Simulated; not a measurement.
# NaH: elastic constants, part 2 of 4

Aim: the elastic tensor from the stress of slightly strained cells, and the moduli that follow. Runs: cell and atoms relaxed (PAW); elastic constants (PAW); reference run (PAW); unstrained (PAW); in-plane strain -0.02, out-of-plane length and atoms relaxed (PAW); film at in-plane strain -0.02 (PAW); in-plane strain -0.01, out-of-plane length and atoms relaxed (PAW); film at in-plane strain -0.01 (PAW); in-plane strain -0.005, out-of-plane length and atoms relaxed (PAW); film at in-plane strain -0.005 (PAW); in-plane strain +0.005, out-of-plane length and atoms relaxed (PAW); film at in-plane strain +0.005 (PAW); in-plane strain +0.01, out-of-plane length and atoms relaxed (PAW); film at in-plane strain +0.01 (PAW); in-plane strain +0.02, out-of-plane length and atoms relaxed (PAW); film at in-plane strain +0.02 (PAW).

DFT r²SCAN. Earlier steps stand in the parts before.

## Step 3: Elastic constants, PAW

input.yaml

```yaml
crystal:
  lattice:
    - [2.39721533525, 2.39721533525, 0.0]
    - [-2.39721533525, 2.39721533525, 0.0]
    - [0.0, 2.39721533525, 2.39721533525]
  atoms:
    - { symbol: Na, position: [0.0, 0.0, 0.0] }
    - { symbol: H, position: [0.5, 0.5, 0.0] }
kpoints:
  mp_grid: { grid: [8, 8, 8] }
scf:
  occupations: { method: fixed }
hamiltonian:
  xc: r2scan
  pseudopotentials: { kind: paw }
elastic:
  mode: relaxed_ion
  stencil: two_point
  amplitude: 0.005
```

Launch:

```
$ dft run input.yaml --threads 1 --pin off --max-ram 3072MiB --backend cpu --events-out ev --progress --plain --runs-dir out
```

Output:

```text
Engine: dft
Pseudopotentials: kind: paw
Pseudopotential: Na, paw, valence charge 9, recommended cutoff 500 eV (meta_gga), Na.paw
Pseudopotential: H, paw, valence charge 1, recommended cutoff 500 eV (meta_gga), H.paw
Functional definition: r2SCAN
  parameter k0 = 0.174
  parameter k1 = 0.065
  parameter a1 = 4.9479
  exchange = r2scan_x(k0 = k0, k1 = k1, a1 = a1)
  correlation = r2scan_c
Crystal: 2 atoms, lattice volume = 27.552 Å³
Basis set: ecut = 500 eV, 725 PW (Γ), exchange–correlation on 100×100×100 points (64 copies of the dense FFT grid, shifted against one another)
Bands: 9, of which v1, the nominal top of the filled ones, is band 5 counted from 1 (4 counted from 0)
Symmetry: 48 space group operations
Space group: Fm-3m (ITA 225), of the structure as read, at distance tolerance 3.0e-5 Å
k-points: 29 of 512
Non-local potential: Na, projectors of the file, l = 0: 3, l = 1: 2, l = 2: 1
Non-local potential: H, projectors of the file, l = 0: 2, l = 1: 1
PAW form: soft (Blöchl's): semilocal exchange-correlation on the pseudo side does not see the compensation charge
PAW frozen core: Na, regenerated for the run's functional (the file was generated under x = pbe(κ = 0.804, μ = 0.2195149727645171), c = pbe(β = 0.06672455060314922))
PAW one-centre angular grid: Na, 302 points (default); XC on 339 of its mesh's 2595 points in the sphere
PAW one-centre angular grid: H, 302 points (default); XC on 160 Gauss nodes
Initial density: superposition of atomic densities (neutral atoms: chi_scale 0, normalization atom), corrected by the library's trained network
Initial wavefunctions: pseudopotential atomic-orbital guess
Functional: x = r2scan, c = r2scan; τ floored in thin density (d = 2e-4 eV/Å³)
SCF iter   1: F=—  HF=-1505.136727 eV  |F-HF|=—  |Δ(HF+E_count)|=         —  Δρ=7.78e-3  dr2=7.85e-3  dr2_τ=8.51e-4  ethr=1.77e-3  ⟨swp⟩=4.3  Hψ=1471  notcnv=0  defer=49
preconditioner: auto → none  [insulator: Δε(μ)=4.341 eV  Ē_g=12.013 eV  n_scr=8 (ndim 8)  ℏωp=10.0 eV  f_vac=0.000  ε∞_Penn≈1.7]
SCF iter   2: F=—  HF=-1505.136039 eV  |F-HF|=—  |Δ(HF+E_count)|=   6.88e-4  Δρ=1.74e-3  dr2=6.17e-4  dr2_τ=1.87e-4  ethr=7.85e-5  ⟨swp⟩=2.0  Hψ=704  notcnv=0  defer=50
SCF iter   3: F=—  HF=-1505.136256 eV  |F-HF|=—  |Δ(HF+E_count)|=   2.17e-4  Δρ=4.38e-4  dr2=2.29e-5  dr2_τ=5.43e-6  ethr=6.17e-6  ⟨swp⟩=3.0  Hψ=467  notcnv=0  defer=55
SCF iter   4: F=—  HF=-1505.136299 eV  |F-HF|=—  |Δ(HF+E_count)|=   4.32e-5  Δρ=1.34e-4  dr2=1.41e-6  dr2_τ=4.83e-7  ethr=2.29e-7  ⟨swp⟩=2.0  Hψ=463  notcnv=0  defer=33
SCF iter   5: F=—  HF=-1505.136301 eV  |F-HF|=—  |Δ(HF+E_count)|=   1.82e-6  Δρ=7.73e-6  dr2=8.76e-9  dr2_τ=4.48e-10  ethr=1.41e-8  ⟨swp⟩=2.0  Hψ=406  notcnv=0
SCF iter   6: F=—  HF=-1505.136301 eV  |F-HF|=—  |Δ(HF+E_count)|=   2.75e-9  Δρ=6.38e-7  dr2=7.80e-11  dr2_τ=4.17e-12  ethr=8.76e-11  ⟨swp⟩=2.8  Hψ=403  notcnv=0
SCF iter   7: F=—  HF=-1505.136301 eV  |F-HF|=—  |Δ(HF+E_count)|=  1.05e-10  Δρ=6.18e-8  dr2=1.12e-12  dr2_τ=3.79e-14  ethr=7.80e-13 (applied; sched 1.00e-12)  ⟨swp⟩=2.9  Hψ=406  notcnv=0
SCF iter   8: F=-1505.136301 eV  HF=-1505.136301 eV  |F-HF|=4.55e-13  |Δ(HF+E_count)|=  2.27e-13  Δρ=7.97e-9  dr2=7.79e-15  dr2_τ=7.97e-16  ethr=1.00e-12  ⟨swp⟩=6.6  Hψ=1188  notcnv=0
SCF 1 converged in 8 iterations: F = -1505.136301 eV  dr2 = 7.79e-15
Initial density: handed on by an earlier stage of this run
Initial wavefunctions: those handed on with the density
iter 1 solved again at ethr=1.00e-12 eV; its pass at ethr=3.10e-3 eV (dr2=4.82e-14 eV) is discarded
SCF iter   1: F=—  HF=-1505.136301 eV  |F-HF|=—  |Δ(HF+E_count)|=         —  Δρ=7.96e-9  dr2=7.75e-15  dr2_τ=7.91e-16  ethr=1.00e-12  ⟨swp⟩=2.0  Hψ=1765  notcnv=0
preconditioner: auto → none  [insulator: Δε(μ)=4.401 eV  Ē_g=12.022 eV  n_scr=8 (ndim 8)  ℏωp=10.0 eV  f_vac=0.000  ε∞_Penn≈1.7]
SCF iter   2: F=-1505.136301 eV  HF=-1505.136301 eV  |F-HF|=2.27e-13  |Δ(HF+E_count)|=  6.14e-12  Δρ=3.32e-9  dr2=1.34e-15  dr2_τ=1.32e-16  ethr=1.00e-12  ⟨swp⟩=4.0  Hψ=728  notcnv=0
SCF 2 converged in 2 iterations: F = -1505.136301 eV  dr2 = 1.34e-15
Crystal: 2 atoms, lattice volume = 27.414 Å³
Symmetry: 16 space group operations
k-points: 59 of 512
iter 1 solved again at ethr=3.74e-7 eV; its pass at ethr=3.10e-3 eV (dr2=3.74e-5 eV) is discarded
SCF iter   1: F=—  HF=-1505.135888 eV  |F-HF|=—  |Δ(HF+E_count)|=         —  Δρ=3.53e-4  dr2=3.75e-5  dr2_τ=7.75e-5  ethr=3.74e-7  ⟨swp⟩=2.0  Hψ=3731  notcnv=0  defer=100
preconditioner: auto → none  [insulator: Δε(μ)=4.415 eV  Ē_g=12.063 eV  n_scr=8 (ndim 8)  ℏωp=10.0 eV  f_vac=0.000  ε∞_Penn≈1.7]
SCF iter   2: F=—  HF=-1505.136192 eV  |F-HF|=—  |Δ(HF+E_count)|=   3.04e-4  Δρ=1.03e-4  dr2=2.70e-6  dr2_τ=1.13e-7  ethr=3.74e-7  ⟨swp⟩=2.0  Hψ=946  notcnv=0  defer=116
SCF iter   3: F=—  HF=-1505.136192 eV  |F-HF|=—  |Δ(HF+E_count)|=   2.54e-7  Δρ=2.86e-5  dr2=1.85e-7  dr2_τ=2.36e-8  ethr=2.70e-8  ⟨swp⟩=3.0  Hψ=825  notcnv=0  defer=6
SCF iter   4: F=—  HF=-1505.136190 eV  |F-HF|=—  |Δ(HF+E_count)|=   1.62e-6  Δρ=9.53e-6  dr2=1.53e-8  dr2_τ=8.81e-10  ethr=1.85e-9  ⟨swp⟩=2.0  Hψ=590  notcnv=0  defer=1
SCF iter   5: F=—  HF=-1505.136190 eV  |F-HF|=—  |Δ(HF+E_count)|=   1.72e-8  Δρ=9.10e-7  dr2=1.31e-10  dr2_τ=4.95e-12  ethr=1.53e-10  ⟨swp⟩=3.0  Hψ=739  notcnv=0  defer=1
SCF iter   6: F=—  HF=-1505.136190 eV  |F-HF|=—  |Δ(HF+E_count)|=  5.00e-12  Δρ=1.26e-7  dr2=2.36e-12  dr2_τ=2.17e-13  ethr=1.31e-12  ⟨swp⟩=2.0  Hψ=820  notcnv=0  defer=1
SCF iter   7: F=-1505.136190 eV  HF=-1505.136190 eV  |F-HF|=0.00e0  |Δ(HF+E_count)|=  1.82e-12  Δρ=7.02e-9  dr2=5.67e-15  dr2_τ=1.92e-15  ethr=1.00e-12  ⟨swp⟩=4.9  Hψ=1707  notcnv=0
SCF 3 converged in 7 iterations: F = -1505.136190 eV  dr2 = 5.67e-15
Crystal: 2 atoms, lattice volume = 27.690 Å³
iter 1 solved again at ethr=4.26e-10 eV; its pass at ethr=3.10e-3 eV (dr2=4.26e-8 eV) is discarded
SCF iter   1: F=—  HF=-1505.136184 eV  |F-HF|=—  |Δ(HF+E_count)|=         —  Δρ=7.79e-5  dr2=4.29e-8  dr2_τ=1.20e-8  ethr=4.26e-10  ⟨swp⟩=2.1  Hψ=3682  notcnv=0  defer=63
preconditioner: auto → none  [insulator: Δε(μ)=4.388 eV  Ē_g=11.989 eV  n_scr=8 (ndim 8)  ℏωp=10.0 eV  f_vac=0.000  ε∞_Penn≈1.7]
SCF iter   2: F=—  HF=-1505.136200 eV  |F-HF|=—  |Δ(HF+E_count)|=   1.58e-5  Δρ=3.89e-5  dr2=8.98e-9  dr2_τ=2.30e-7  ethr=4.26e-10  ⟨swp⟩=2.0  Hψ=826  notcnv=0  defer=63
SCF iter   3: F=—  HF=-1505.136205 eV  |F-HF|=—  |Δ(HF+E_count)|=   5.14e-6  Δρ=2.39e-6  dr2=1.33e-10  dr2_τ=8.13e-10  ethr=8.98e-11  ⟨swp⟩=2.0  Hψ=826  notcnv=0  defer=65
SCF iter   4: F=—  HF=-1505.136205 eV  |F-HF|=—  |Δ(HF+E_count)|=   2.00e-8  Δρ=3.28e-7  dr2=1.67e-11  dr2_τ=5.68e-12  ethr=1.33e-12  ⟨swp⟩=2.0  Hψ=826  notcnv=0  defer=65
SCF iter   5: F=—  HF=-1505.136205 eV  |F-HF|=—  |Δ(HF+E_count)|=  1.24e-10  Δρ=4.56e-8  dr2=3.94e-13  dr2_τ=3.19e-14  ethr=1.67e-13 (applied; sched 1.00e-12)  ⟨swp⟩=2.0  Hψ=768  notcnv=0  defer=65
SCF iter   6: F=-1505.136205 eV  HF=-1505.136205 eV  |F-HF|=2.27e-13  |Δ(HF+E_count)|=  1.36e-12  Δρ=1.04e-8  dr2=9.81e-15  dr2_τ=6.17e-15  ethr=1.00e-12  ⟨swp⟩=4.0  Hψ=1416  notcnv=0
SCF 4 converged in 6 iterations: F = -1505.136205 eV  dr2 = 9.81e-15
Symmetry: 8 space group operations
k-points: 95 of 512
iter 1 solved again at ethr=3.89e-8 eV; its pass at ethr=3.10e-3 eV (dr2=3.89e-6 eV) is discarded
SCF iter   1: F=—  HF=-1505.136163 eV  |F-HF|=—  |Δ(HF+E_count)|=         —  Δρ=1.01e-4  dr2=2.91e-6  dr2_τ=2.36e-5  ethr=3.89e-8  ⟨swp⟩=2.2  Hψ=5966  notcnv=0  defer=127
preconditioner: auto → none  [insulator: Δε(μ)=4.386 eV  Ē_g=12.022 eV  n_scr=8 (ndim 8)  ℏωp=10.0 eV  f_vac=0.000  ε∞_Penn≈1.7]
SCF iter   2: F=—  HF=-1505.136251 eV  |F-HF|=—  |Δ(HF+E_count)|=   8.85e-5  Δρ=4.64e-5  dr2=6.96e-7  dr2_τ=4.29e-8  ethr=2.91e-8  ⟨swp⟩=2.0  Hψ=1520  notcnv=0  defer=190
SCF iter   3: F=—  HF=-1505.136251 eV  |F-HF|=—  |Δ(HF+E_count)|=   1.40e-7  Δρ=6.88e-6  dr2=7.53e-9  dr2_τ=3.95e-9  ethr=6.96e-9  ⟨swp⟩=1.7  Hψ=925  notcnv=0  defer=6
SCF iter   4: F=—  HF=-1505.136251 eV  |F-HF|=—  |Δ(HF+E_count)|=   6.72e-8  Δρ=2.99e-6  dr2=6.91e-10  dr2_τ=4.48e-10  ethr=7.53e-11  ⟨swp⟩=2.0  Hψ=1330  notcnv=0  defer=6
SCF iter   5: F=—  HF=-1505.136251 eV  |F-HF|=—  |Δ(HF+E_count)|=   6.09e-9  Δρ=1.19e-6  dr2=9.71e-11  dr2_τ=8.11e-11  ethr=6.91e-12  ⟨swp⟩=2.0  Hψ=1330  notcnv=0  defer=6
SCF iter   6: F=—  HF=-1505.136251 eV  |F-HF|=—  |Δ(HF+E_count)|=   1.07e-9  Δρ=4.07e-8  dr2=2.61e-13  dr2_τ=1.70e-14  ethr=9.71e-13 (applied; sched 1.00e-12)  ⟨swp⟩=2.0  Hψ=1330  notcnv=0  defer=6
SCF iter   7: F=-1505.136251 eV  HF=-1505.136251 eV  |F-HF|=9.09e-13  |Δ(HF+E_count)|=  2.27e-13  Δρ=9.16e-9  dr2=5.27e-15  dr2_τ=3.91e-15  ethr=1.00e-12  ⟨swp⟩=4.1  Hψ=2662  notcnv=0
SCF 5 converged in 7 iterations: F = -1505.136251 eV  dr2 = 5.27e-15
iter 1 solved again at ethr=1.18e-12 eV; its pass at ethr=3.10e-3 eV (dr2=1.18e-10 eV) is discarded
SCF iter   1: F=—  HF=-1505.136251 eV  |F-HF|=—  |Δ(HF+E_count)|=         —  Δρ=1.33e-6  dr2=1.18e-10  dr2_τ=1.12e-9  ethr=1.18e-12  ⟨swp⟩=3.0  Hψ=6307  notcnv=0  defer=102
SCF iter   2: F=—  HF=-1505.136251 eV  |F-HF|=—  |Δ(HF+E_count)|=   6.61e-9  Δρ=5.55e-7  dr2=1.00e-11  dr2_τ=1.31e-11  ethr=1.18e-12  ⟨swp⟩=2.0  Hψ=1330  notcnv=0  defer=102
SCF iter   3: F=—  HF=-1505.136251 eV  |F-HF|=—  |Δ(HF+E_count)|=  1.47e-10  Δρ=2.32e-7  dr2=1.74e-12  dr2_τ=2.42e-12  ethr=1.00e-13 (applied; sched 1.00e-12)  ⟨swp⟩=3.0  Hψ=1330  notcnv=0  defer=102
SCF iter   4: F=-1505.136251 eV  HF=-1505.136251 eV  |F-HF|=9.09e-13  |Δ(HF+E_count)|=  3.18e-11  Δρ=8.22e-9  dr2=4.93e-15  dr2_τ=2.13e-15  ethr=1.00e-12  ⟨swp⟩=2.8  Hψ=3116  notcnv=0
SCF 6 converged in 4 iterations: F = -1505.136251 eV  dr2 = 4.93e-15
SCF converged after 2 iterations
Free energy (F): -1505.136301 eV
Harris-Foulkes:  -1505.136301 eV  (|F-HF|=2.27e-13)
Internal energy: -1505.136301 eV  (E = F + TS)
E sigma→0 (E₀):  -1505.136301 eV
Fermi energy:    0.622871 eV
--- Per-component energies (eV) ---
  E_band       = -237.599251
  E_kinetic    = 134.465892
  E_local      = -1323.961668  (includes V_loc(G=0)·N_el)
  E_nonlocal   = 117.388245
  E_hartree    = 475.218870
  E_xc         = -46.017218
  E_vxc        = -67.851900  (∫ρ·V_xc dr)
  E_paw        = -268.168259  (= ΣΔE_a)
  E_vpaw       = -53.388805  (= ΣTr[D̂ρ^β])
  E_aug_tail   = -0.000435  (compensation charges beyond the density's cutoff)
  E_vtau       = 5.311679  (kinetic-family band-sum trace: ∫τ·v_τ [+ j·A + Jᵃ·Aᵃ] dr)
  E_ewald      = -594.035460
  E_core_change = -0.026267  (= ΣΔE_core)
  E_smearing   = -0.000000  (= −TS)
  E_closure    = 0.000000  (closes the sum)
  Σ components = -1505.136301   (vs F -1505.136301, Δ=0.00e0)
--- Forces (eV/Å), atoms counted from 1 ---
  atom   1  Na     0.00000000     0.00000000     0.00000000
  atom   2  H      0.00000000     0.00000000    -0.00000000
  max |Σ_I F_I| component: 5.46e-30 eV/Å
--- Stress (GPa, compression-positive) ---
        0.006926       0.000000       0.000000
        0.000000       0.006926      -0.000000
        0.000000       0.000000       0.006926
  P = ⅓ Tr σ = 0.0069 GPa (0.069 kbar)
--- Band table (eV; the first three rows and the last of 29) ---
  k-point 0: bands = ["-51.7706", "-22.1449", "-22.1449", "-22.1449", "-3.0214", "12.2570", "17.3880", "17.3880", "17.3880"]
  k-point 1: bands = ["-51.7692", "-22.1589", "-22.1497", "-22.1497", "-2.6561", "11.0987", "15.2263", "15.2263", "15.2429"]
  k-point 2: bands = ["-51.7661", "-22.1905", "-22.1612", "-22.1612", "-1.6470", "8.8927", "13.2064", "13.4949", "13.4949"]
  k-point 28: bands = ["-51.7617", "-22.2038", "-22.2038", "-22.1798", "0.6229", "7.3070", "7.3070", "9.9705", "18.5549"]
--- Elastic constants: 2 strain directions × 2 members + reference (group order 48) ---
  dense FFT box of the reference and of every strained cell: 25×25×25
  strains applied: 11, 23; error gains: componentwise 1.00 (the most a stress slope's error grows in a printed constant), spectral 1.73 (1 for all six strains in a standard setting)
  C = ∂σ_k/∂η_j (tension-positive GPa; Voigt order 11 22 33 23 13 12):
        49.087     12.090     12.090      0.000      0.000     -0.000
        12.090     49.087     12.090      0.000      0.000     -0.000
        12.090     12.090     49.087      0.000      0.000     -0.000
         0.000     -0.000      0.000     24.033     -0.000      0.000
        -0.000     -0.000      0.000      0.000     24.033      0.000
        -0.000     -0.000     -0.000     -0.000      0.000     24.033
  reference stress σ⁰ (GPa):     -0.007     -0.007     -0.007      0.000      0.000     -0.000
  C* (energy form; C + prestress term) asymmetry max|C*_kj − C*_jk| = 5.329e-15 GPa — a small one proves nothing (zero by symmetry where the batch's group is 432, −43m or m−3m); a large one is finite-difference/SCF noise where every solve meets its electron count
  moduli (Voigt/Reuss/Hill, GPa): K = 24.42/24.42/24.42   G = 21.82/21.46/21.64   E = 50.12   ν = 0.158
  mechanically stable: yes (min eigenvalue of sym C = 24.03 GPa)
  strain η (Voigt 11):  stress-route row diagonal C_11 = 49.09 GPa, energy-path curvature d²(F+E_count+ΔE)/dδ²/Ω₀ = 49.11 GPa
         δ    σ_11 (GPa)             F (eV)   n_scf  n_hpsi   n_pw
    -5.000e-3      -0.2585       -1505.1361900       7   10066    725   relax 0 steps, max|allowed force component| 7.80e-31 eV/Å
     5.000e-3       0.2324       -1505.1362052       6    9052    725   relax 0 steps, max|allowed force component| 9.86e-32 eV/Å
  strain η (Voigt 23):  stress-route row diagonal C_44 = 24.03 GPa, energy-path curvature d²(F+E_count+ΔE)/dδ²/Ω₀ = 24.04 GPa
         δ    σ_23 (GPa)             F (eV)   n_scf  n_hpsi   n_pw
    -5.000e-3      -0.1202       -1505.1362510       7   16203    725   relax 0 steps, max|allowed force component| 1.09e-30 eV/Å
     5.000e-3       0.1202       -1505.1362510       4   13223    725   relax 0 steps, max|allowed force component| 1.27e-31 eV/Å
```

It took 9.2 s on 1 thread of Intel Xeon Platinum 8488C (Sapphire Rapids), shared host; peak memory 0.41 GiB.

C in GPa (Voigt order xx, yy, zz, yz, xz, xy):

```
49.1 12.1 12.1  0.0  0.0  0.0
12.1 49.1 12.1  0.0  0.0  0.0
12.1 12.1 49.1  0.0  0.0  0.0
 0.0  0.0  0.0 24.0  0.0  0.0
 0.0  0.0  0.0  0.0 24.0  0.0
 0.0  0.0  0.0  0.0  0.0 24.0
```

## Step 4: Reference run, fine mesh, PAW

input.yaml, as its differences from that of step 3:

```diff
@@ -15,5 +15,12 @@
   pseudopotentials: { kind: paw }
-elastic:
-  mode: relaxed_ion
-  stencil: two_point
-  amplitude: 0.005
+output:
+  forces: true
+  stress: true
+  eigenvalues: true
+  eigenstates:
+    nscf_kmesh: { grid: [12, 12, 12] }
+    de_dk: true
+    e_range: [-9, 14.4012664159]
+checkpoint:
+  write: ck
+  write_wavefunctions: false
```

Launch:

```
$ dft run input.yaml --threads 1 --pin off --max-ram 3072MiB --backend cpu --events-out ev --progress --plain --runs-dir out
```

Output (excerpt; [...] marks lines left out):

```text
[...]
[... 4 set-up lines as earlier in the session ...]
[...]
Crystal: 2 atoms, lattice volume = 27.552 Å³
Basis set: ecut = 500 eV, 725 PW (Γ), exchange–correlation on 100×100×100 points (64 copies of the dense FFT grid, shifted against one another)
[...]
        0.000000      -0.000000       0.006926
  P = ⅓ Tr σ = 0.0069 GPa (0.069 kbar)
--- Band table (eV; the first three rows and the last of 29) ---
  k-point 0: bands = ["-51.7706", "-22.1449", "-22.1449", "-22.1449", "-3.0214", "12.2570", "17.3880", "17.3880", "17.3880"]
[...]
--- Fermi surface from the table of eigenstates not read: on its mesh, or on one of the eight of every second point, the electrons fill whole bands (an insulator's do; a metal wants a denser output.eigenstates.nscf_kmesh) ---
```

It took 2.2 s on 1 thread of Intel Xeon Platinum 8488C (Sapphire Rapids), shared host; peak memory 0.37 GiB.

## Step 5: Reference run, band extrema, PAW

input.yaml

```yaml
crystal:
  lattice:
    - [2.39721533525, 2.39721533525, 0.0]
    - [-2.39721533525, 2.39721533525, 0.0]
    - [0.0, 2.39721533525, 2.39721533525]
  atoms:
    - { symbol: Na, position: [0.0, 0.0, 0.0] }
    - { symbol: H, position: [0.5, 0.5, 0.0] }
kpoints:
  mp_grid: { grid: [8, 8, 8] }
scf:
  occupations: { method: fixed }
hamiltonian:
  xc: r2scan
  pseudopotentials: { kind: paw }
output:
  eigenstates:
    kpoints:
      - [0.0, -0.5, 0.0]
      - [0.001907643, -0.501907643, 0.0]
      - [0.003815287, -0.503815287, 0.0]
      - [0.007630573, -0.507630573, 0.0]
      - [0.001907643, -0.498092357, 0.001907643]
      - [0.003815287, -0.496184713, 0.003815287]
      - [0.007630573, -0.492369427, 0.007630573]
      - [0.0, -0.5, 0.001907643]
      - [0.0, -0.5, 0.003815287]
      - [0.0, -0.5, 0.007630573]
      - [0.002697815, -0.5, 0.001348908]
      - [0.00539563, -0.5, 0.002697815]
      - [0.01079126, -0.5, 0.00539563]
      - [0.0, -0.502697815, -0.001348908]
      - [0.0, -0.50539563, -0.002697815]
      - [0.0, -0.51079126, -0.00539563]
      - [0.002202757, -0.5, 0.002202757]
      - [0.004405514, -0.5, 0.004405514]
      - [0.008811027, -0.5, 0.008811027]
      - [0.001557584, -0.5, -0.000778792]
      - [0.003115169, -0.5, -0.001557584]
      - [0.006230337, -0.5, -0.003115169]
      - [0.25, 0.25, -0.25]
      - [0.251907643, 0.248092357, -0.25]
      - [0.253815287, 0.246184713, -0.25]
      - [0.257630573, 0.242369427, -0.25]
      - [0.248092357, 0.251907643, -0.25]
      - [0.246184713, 0.253815287, -0.25]
      - [0.242369427, 0.257630573, -0.25]
      - [0.251907643, 0.251907643, -0.248092357]
      - [0.253815287, 0.253815287, -0.246184713]
      - [0.257630573, 0.257630573, -0.242369427]
      - [0.248092357, 0.248092357, -0.251907643]
      - [0.246184713, 0.246184713, -0.253815287]
      - [0.242369427, 0.242369427, -0.257630573]
      - [0.25, 0.25, -0.248092357]
      - [0.25, 0.25, -0.246184713]
      - [0.25, 0.25, -0.242369427]
      - [0.25, 0.25, -0.251907643]
      - [0.25, 0.25, -0.253815287]
      - [0.25, 0.25, -0.257630573]
      - [0.252697815, 0.25, -0.248651092]
      - [0.25539563, 0.25, -0.247302185]
      - [0.26079126, 0.25, -0.24460437]
      - [0.247302185, 0.25, -0.251348908]
      - [0.24460437, 0.25, -0.252697815]
      - [0.23920874, 0.25, -0.25539563]
      - [0.251348908, 0.248651092, -0.248651092]
      - [0.252697815, 0.247302185, -0.247302185]
      - [0.25539563, 0.24460437, -0.24460437]
      - [0.252202757, 0.25, -0.247797243]
      - [0.254405514, 0.25, -0.245594486]
      - [0.258811027, 0.25, -0.241188973]
      - [0.251557584, 0.25, -0.250778792]
      - [0.253115169, 0.25, -0.251557584]
      - [0.256230337, 0.25, -0.253115169]
      - [0.248442416, 0.25, -0.249221208]
      - [0.246884831, 0.25, -0.248442416]
      - [0.243769663, 0.25, -0.246884831]
    de_dk: true
    e_range: [-3, 7.401262976908]
checkpoint:
  read: ck
```

Launch:

```
$ dft run input.yaml --threads 1 --pin off --max-ram 3072MiB --backend cpu --events-out ev --progress --plain --runs-dir out
```

Output (excerpt; [...] marks lines left out):

```text
[...]
[... 4 set-up lines as earlier in the session ...]
[...]
Crystal: 2 atoms, lattice volume = 27.552 Å³
Basis set: ecut = 500 eV, 725 PW (Γ), exchange–correlation on 100×100×100 points (64 copies of the dense FFT grid, shifted against one another)
[...]
NSCF: frozen V_eff on 59 k-points
SCF converged after 4 iterations
Free energy (F): -1505.136301 eV
[...]
E sigma→0 (E₀):  -1505.136301 eV
Fermi energy:    0.622872 eV
[...]
--- Band table (eV; the first three rows and the last of 29) ---
  k-point 0: bands = ["-51.7706", "-22.1449", "-22.1449", "-22.1449", "-3.0214", "12.2570", "17.3880", "17.3880", "17.3880"]
[...]
```

Run time: 1.6 s. Hardware: 1 thread of Intel Xeon Platinum 8488C (Sapphire Rapids), shared host; peak memory 0.33 GiB.

## Step 6: Unstrained, PAW

input.yaml

```yaml
crystal:
  lattice:
    - [2.39721533525, 2.39721533525, 0.0]
    - [-2.39721533525, 2.39721533525, 0.0]
    - [0.0, 2.39721533525, 2.39721533525]
  atoms:
    - { symbol: Na, position: [0.0, 0.0, 0.0] }
    - { symbol: H, position: [0.5, 0.5, 0.0] }
kpoints:
  mp_grid: { grid: [8, 8, 8] }
scf:
  occupations: { method: fixed }
  convergence: { dr2_threshold: 1.0e-10 }
hamiltonian:
  xc: r2scan
  pseudopotentials: { kind: paw }
output:
  forces: true
  stress: true
  eigenstates:
    kpoints:
      - [0.0, 0.0, 0.0]
      - [0.5, 0.0, 0.0]
      - [0.0, 0.5, 0.5]
      - [0.0, -0.5, 0.0]
      - [0.5, 0.0, 0.5]
      - [-0.75, 0.25, -0.25]
      - [-0.75, -0.25, -0.5]
      - [-0.5, -0.5, -0.75]
      - [-0.5, -0.5, -0.5]
      - [-0.5, 0.5, 0.0]
      - [0.0, 0.0, -0.5]
  eigenvalues: true
```

Launch:

```
$ dft run input.yaml --threads 1 --pin off --max-ram 3072MiB --backend cpu --events-out ev --progress --plain --runs-dir out
```

Output (excerpt; [...] marks lines left out):

```text
[...]
[... 4 set-up lines as earlier in the session ...]
[...]
Crystal: 2 atoms, lattice volume = 27.552 Å³
Basis set: ecut = 500 eV, 725 PW (Γ), exchange–correlation on 100×100×100 points (64 copies of the dense FFT grid, shifted against one another)
[...]
  atom   1  Na     0.00000000     0.00000000     0.00000000
  atom   2  H     -0.00000000    -0.00000000    -0.00000000
[...]
--- Stress (GPa, compression-positive) ---
        0.006939      -0.000000       0.000000
        0.000000       0.006939       0.000000
        0.000000       0.000000       0.006939
  P = ⅓ Tr σ = 0.0069 GPa (0.069 kbar)
--- Band table (eV; the first three rows and the last of 29) ---
  k-point 0: bands = ["-51.7706", "-22.1449", "-22.1449", "-22.1449", "-3.0214", "12.2570", "17.3880", "17.3880", "17.3880"]
[...]
```

Wall time 1.6 s (1 thread of Intel Xeon Platinum 8488C (Sapphire Rapids), shared host); peak memory 0.35 GiB.

(Part 2 of 4 ends here.)
